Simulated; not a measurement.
# CuI: stress in a strained cell, part 2 of 2

CuI is deformed so: equal xx and yy strain of +2 %. What stress and forces result, by LAPW, PAW and all-electron datasets made for the crystal?

DFT PBE; a Materials Project cell. «Crystal datasets» are all-electron PAW datasets made for this crystal. The steps go on from the part before.

### 5 All-electron PAW on datasets made for the crystal

input.yaml

```yaml
crystal:
  lattice:
    - [3.8078309418, -3.7853080974, 0.0]
    - [3.8078309418, 3.7853080974, 0.0]
    - [0.0, 0.0, 4.30699767]
  atoms:
    - { symbol: Cu, position: [0.42043883, 0.57956117, 0.75] }
    - { symbol: Cu, position: [0.57956117, 0.42043883, 0.25] }
    - { symbol: I, position: [0.77004268, 0.22995732, 0.75] }
    - { symbol: I, position: [0.22995732, 0.77004268, 0.25] }
kpoints:
  mp_grid: { grid: [5, 5, 6] }
scf:
  occupations: { method: fermi_dirac, width: 0.02 }
hamiltonian:
  xc: pbe
  pseudopotentials: { kind: all_electron, datasets: crystal }
output:
  forces: true
  stress: true
  eigenvalues: true
  efg: { contact_densities: true }
```

Run with:

```sh
dft run input.yaml --threads 1 --pin off --max-ram 4096MiB --backend cpu --events-out ev --progress --plain --runs-dir out
```

The log of the run:

```text
hamiltonian.pseudopotentials.datasets: crystal makes datasets for this crystal and solves the spheres of its atoms anew in each pass: cutoff 280.0 eV, the density's 1120.0 eV; for an error of 0.50 meV an atom under PBE, 2.0 meV for the cell; an energy difference from a run of another recipe may be off by several times the error for the cell, under r2SCAN by more, where some 0.1 meV an atom stays at smaller errors; Cu in spheres of 1.233 Å, 11 of its electrons in bands, 8 on its site; I in spheres of 1.355 Å, 7 of its electrons in bands, 10 on its site; only band paths and densities of states list, in semicore columns, the levels of the semicore shells that are solved separately: 3s of Cu, 3p of Cu, 4d of I
I: output.efg is read without spin–orbit coupling, which moves field gradients at and beside such atoms by some per cent and up to a factor of two; PAW files take it under magnetization.noncollinear and magnetization.spin_orbit
Engine: dft
Pseudopotentials: kind: all_electron
Pseudopotential: Cu, paw, valence charge 19, recommended cutoff 280 eV (normal), Koelling and Harmon's equation, gaussian nucleus
Pseudopotential: I, paw, valence charge 17, recommended cutoff 280 eV (normal), Koelling and Harmon's equation, gaussian nucleus
Functional definition: PBE
  parameter kappa = 0.804
  parameter beta = 0.06672455060314922
  exchange = pbe_x(kappa = kappa, mu = beta*pi^2/3)
  correlation = pbe_c(beta = beta)
Crystal: 4 atoms, lattice volume = 124.161 Å³
Basis set: ecut = 280 eV, 1307 PW (Γ), exchange–correlation on 60×60×48 points (8 copies of the dense FFT grid, shifted against one another)
Bands: 22, of which v1, the nominal top of the filled ones, is band 18 counted from 1 (17 counted from 0)
Symmetry: 8 space group operations
Space group: Cmcm (ITA 63), of the structure as read, at distance tolerance 5.0e-5 Å
k-points: 36 of 150
Non-local potential: Cu, projectors of the file, l = 0: 1, l = 1: 1, l = 2: 2
Non-local potential: I, projectors of the file, l = 0: 1, l = 1: 1
PAW form: soft (Blöchl's): semilocal exchange-correlation on the pseudo side does not see the compensation charge
PAW one-centre angular grid: Cu, 590 points (default); XC on its mesh's 1889 points in the sphere
PAW one-centre angular grid: I, 110 points (default); XC on its mesh's 1853 points in the sphere
Initial density: superposition of atomic densities (neutral atoms: chi_scale 0, normalization atom)
Initial wavefunctions: pseudopotential atomic-orbital guess
Functional: x = pbe(κ = 0.804, μ = 0.2195149727645171), c = pbe(β = 0.06672455060314922)
iter 1 solved again at ethr=9.29e-3 eV; its pass at ethr=1.00e-1 eV (dr2=3.34e0 eV) is discarded
SCF iter   1: F=—  HF=-477353.352252 eV  |F-HF|=—  |Δ(HF+E_count)|=         —  Δρ=5.05e-2  dr2=2.94e0  ethr=9.29e-3  ⟨swp⟩=4.2  Hψ=4273  notcnv=0
preconditioner: auto → Resta (q_TF=auto, 2.220 Å⁻¹)  ε∞=9.8  [insulator: Δε(μ)=0.266 eV  Ē_g=6.755 eV  σ=0.020 eV  W_gap=1.00  n_scr=26 (ndim 8)  ℏωp=20.0 eV  f_vac=0.031  D(μ)=0.00/eV (n_scr^D=0)  ε∞_Penn≈9.8]
SCF iter   2: F=—  HF=-477353.303493 eV  |F-HF|=—  |Δ(HF+E_count)|=   4.88e-2  Δρ=2.39e-2  dr2=6.65e-1  ethr=8.17e-3  ⟨swp⟩=3.5  Hψ=2297  notcnv=0
SCF iter   3: F=—  HF=-477352.783027 eV  |F-HF|=—  |Δ(HF+E_count)|=   5.20e-1  Δρ=1.28e-2  dr2=1.93e-1  ethr=1.85e-3  ⟨swp⟩=3.7  Hψ=2265  notcnv=1  defer=1
iter 4 solved again at ethr=3.72e-5 eV; its pass at ethr=5.36e-4 eV (dr2=1.34e-2 eV) is discarded
SCF iter   4: F=—  HF=-477352.748540 eV  |F-HF|=—  |Δ(HF+E_count)|=   3.45e-2  Δρ=2.74e-3  dr2=1.27e-2  ethr=3.72e-5  ⟨swp⟩=3.2  Hψ=3614  notcnv=0  defer=3
SCF iter   5: F=—  HF=-477352.748831 eV  |F-HF|=—  |Δ(HF+E_count)|=   2.91e-4  Δρ=1.71e-3  dr2=4.97e-3  ethr=3.52e-5  ⟨swp⟩=2.3  Hψ=1590  notcnv=0  defer=3
SCF iter   6: F=—  HF=-477352.750253 eV  |F-HF|=—  |Δ(HF+E_count)|=   1.42e-3  Δρ=4.75e-4  dr2=5.25e-4  ethr=1.38e-5  ⟨swp⟩=3.1  Hψ=2000  notcnv=0  defer=2
SCF iter   7: F=—  HF=-477352.750355 eV  |F-HF|=—  |Δ(HF+E_count)|=   1.02e-4  Δρ=1.80e-4  dr2=9.63e-5  ethr=1.46e-6  ⟨swp⟩=2.9  Hψ=1525  notcnv=0  defer=1
SCF iter   8: F=—  HF=-477352.750404 eV  |F-HF|=—  |Δ(HF+E_count)|=   4.89e-5  Δρ=1.11e-4  dr2=2.37e-5  ethr=2.67e-7  ⟨swp⟩=3.1  Hψ=1568  notcnv=0  defer=2
SCF iter   9: F=—  HF=-477352.750439 eV  |F-HF|=—  |Δ(HF+E_count)|=   3.54e-5  Δρ=8.19e-5  dr2=7.75e-6  ethr=6.59e-8  ⟨swp⟩=3.0  Hψ=1959  notcnv=0  defer=1
SCF iter  10: F=—  HF=-477352.750440 eV  |F-HF|=—  |Δ(HF+E_count)|=   2.80e-7  Δρ=9.67e-6  dr2=1.45e-7  ethr=2.15e-8  ⟨swp⟩=3.0  Hψ=1985  notcnv=0
SCF iter  11: F=—  HF=-477352.750440 eV  |F-HF|=—  |Δ(HF+E_count)|=   2.14e-7  Δρ=9.64e-6  dr2=1.05e-7  ethr=4.02e-10  ⟨swp⟩=3.9  Hψ=2161  notcnv=0
SCF iter  12: F=-477352.750440 eV  HF=-477352.750440 eV  |F-HF|=1.92e-9  |Δ(HF+E_count)|=   6.40e-9  Δρ=1.00e-6  dr2=1.51e-9  ethr=2.90e-10  ⟨swp⟩=3.0  Hψ=1951  notcnv=0
SCF 1 converged in 12 iterations: F = -477352.750438 eV  dr2 = 1.51e-9
  Residual-converged pass: ⟨swp⟩=3.9  Hψ=2141  notcnv=0  max |occ|·‖R‖ = 6.6e-6 eV (tolerance 6.7e-6 eV)  dr2=1.66e-9  dr2_onsite=7.34e-10  max |Δocc| = 9.7e-16
SCF converged after 12 iterations
Free energy (F): -477352.750438 eV
Harris-Foulkes:  -477352.750438 eV  (|F-HF|=1.92e-9)
Internal energy: -477352.750438 eV  (E = F + TS)
E sigma→0 (E₀):  -477352.750438 eV
Past the cutoff: the bands carry plane waves up to 1.75 times it, of which those up to 1.5 times it add -0.000486 eV an atom, each by itself; the spheres take 0.000524 eV an atom off the energy for waves past 1.75 times it
By the cutoff:   a pressure is off by up to 0.008 GPa (1.2 times the spheres' own share and the shells' term, over an atom's volume, and 0.004 GPa: a bound that held against runs at twice the plane waves)
Past the cutoffs: a stress includes 0.0036 GPa for waves and charges beyond them, in addition to the slope of what the spheres take
In the spheres:  the bands' charges fall short by 2.0e-6 e at most (sound up to 1e-3), those of shells solved beside the bands by 1.4e-7 e (sound up to 5e-4)
Fermi energy:    8.312438 eV
--- Per-component energies (eV) ---
  The terms above E_closure are by the made datasets' own strengths, without shells solved beside the bands.
--- Forces (eV/Å), atoms counted from 1 ---
  atom   1  Cu     0.00000000     0.03007382     0.00000000
  atom   2  Cu     0.00000000    -0.03007382     0.00000000
  atom   3  I      0.00000000     0.16930167     0.00000000
  atom   4  I      0.00000000    -0.16930167     0.00000000
  max |Σ_I F_I| component: 2.78e-17 eV/Å
--- Stress (GPa, compression-positive) ---
        0.657444       0.000000       0.000000
        0.000000      -0.408248       0.000000
        0.000000       0.000000       0.373177
  P = ⅓ Tr σ = 0.2075 GPa (2.075 kbar)
  It holds what live shells' own plane waves past their cutoff add
--- PAW observables at the nuclei: V_zz in 10²¹ V/m², potentials from the cell's mean, atoms counted from 1 ---
  atom   1  Cu V_zz =    +4.050956   η = 0.6053   by run symmetry: allowed
            electrostatic potential = -3753.488965 V   contact ρ = 147620.308008 e/Å³
  atom   2  Cu V_zz =    +4.050956   η = 0.6053   by run symmetry: allowed
            electrostatic potential = -3753.488965 V   contact ρ = 147620.308008 e/Å³
  atom   3  I  V_zz =   -43.078856   η = 0.5412   by run symmetry: allowed
            electrostatic potential = -8886.469667 V   contact ρ = 1603739.521607 e/Å³
  atom   4  I  V_zz =   -43.078856   η = 0.5412   by run symmetry: allowed
            electrostatic potential = -8886.469667 V   contact ρ = 1603739.521607 e/Å³
--- Band table (eV; the first three rows and the last of 36) ---
  k-point 0: bands = ["-5.8684", "-5.2137", "2.3767", "3.7190", "3.9682", "4.0528", "4.1138", "5.2823", "5.4291", "5.6205", "5.6919", "5.8172", "5.9098", "6.0702", "6.1327", "6.4124", "6.8909", "7.8400", "8.7830", "9.6756"]
  k-point 1: bands = ["-5.7811", "-5.2047", "2.4891", "3.7140", "3.7252", "3.8557", "4.1176", "5.1153", "5.3831", "5.3954", "5.7180", "5.7523", "5.8389", "6.0962", "6.3835", "6.3877", "6.7780", "7.2167", "9.4301", "9.8912"]
  k-point 2: bands = ["-5.5648", "-5.2202", "2.5979", "3.0234", "3.5470", "3.8820", "4.3003", "4.9552", "5.1275", "5.4508", "5.7042", "5.8288", "5.9391", "6.0371", "6.2988", "6.3049", "6.4671", "6.5298", "10.4294", "10.5676"]
  k-point 35: bands = ["-5.3011", "-5.3011", "2.4768", "2.4768", "3.7930", "3.7930", "4.4131", "4.4131", "5.1658", "5.1658", "5.7986", "5.7986", "5.9175", "5.9175", "6.1428", "6.1428", "6.3059", "6.3059", "11.0642", "11.0642"]
```

Wall time 17 s (1 thread of Arm Neoverse V2, shared host); peak memory 0.74 GiB.

In short: pressure 0.21 GPa; gap on the k mesh 0.94 eV; largest force 0.169 eV/Å; Vzz Cu1 4.05 (η = 0.61), I3 -43.1 (η = 0.54) (10²¹ V/m²).

### 6 Side by side

Stress (GPa, compression positive):

```tsv
method	xx	yy	zz	yz	xz	xy
LAPW	0.66	-0.41	0.37	0.00	0.00	0.00
PAW	0.66	-0.42	0.37	0.00	0.00	0.00
crystal datasets	0.66	-0.41	0.37	0.00	0.00	0.00
```

Forces (eV/Å):

```tsv
atom	LAPW x	LAPW y	LAPW z	PAW x	PAW y	PAW z	crystal datasets x	crystal datasets y	crystal datasets z
Cu1	0.000	0.030	0.000	0.000	0.031	0.000	0.000	0.030	0.000
Cu2	0.000	-0.030	0.000	0.000	-0.031	0.000	0.000	-0.030	0.000
I3	0.000	0.170	0.000	0.000	0.172	0.000	0.000	0.169	0.000
I4	0.000	-0.170	0.000	0.000	-0.172	0.000	0.000	-0.169	0.000
```

| method | pressure (GPa) | gap on the k mesh (eV) | largest force (eV/Å) | Vzz Cu1 (10²¹ V/m²) | Vzz I3 (10²¹ V/m²) | SCF cycles, all passes |
| --- | --- | --- | --- | --- | --- | --- |
| LAPW | 0.21 | 0.94 | 0.170 | – | – | 11 |
| PAW | 0.20 | 0.95 | 0.172 | 4.12 | -43.11 | 8 |
| crystal datasets | 0.21 | 0.94 | 0.169 | 4.05 | -43.08 | 12 |

### 7 Summary of results

What follows sums up all 2 parts.

| quantity | value |
| --- | --- |
| pressure | LAPW 0.21, PAW 0.20, crystal datasets 0.21 GPa |
| largest shear or deviatoric stress (LAPW) | 0.62 GPa |

What this shows: The largest part of the stress beyond the pressure is 0.62 GPa in size, in the yy component; the atoms are carried along and not relaxed. No run of the undeformed cell stands beside it, so the pressure holds what the given cell had before the change. PAW: stress within 0.01 GPa of LAPW, forces within 2 meV/Å. Crystal datasets: stress within 0.01 GPa of LAPW, forces within 1 meV/Å. Spin-orbit coupling is left out, though the cell holds I; in elements this heavy it can shift bands and gaps by tenths of an eV.

The gaps are Kohn-Sham values of a semilocal functional, not quasiparticle or optical gaps. Such gaps usually fall short of the measured ones; spin-orbit coupling, left out here, narrows gaps with I, so the two errors partly cancel.
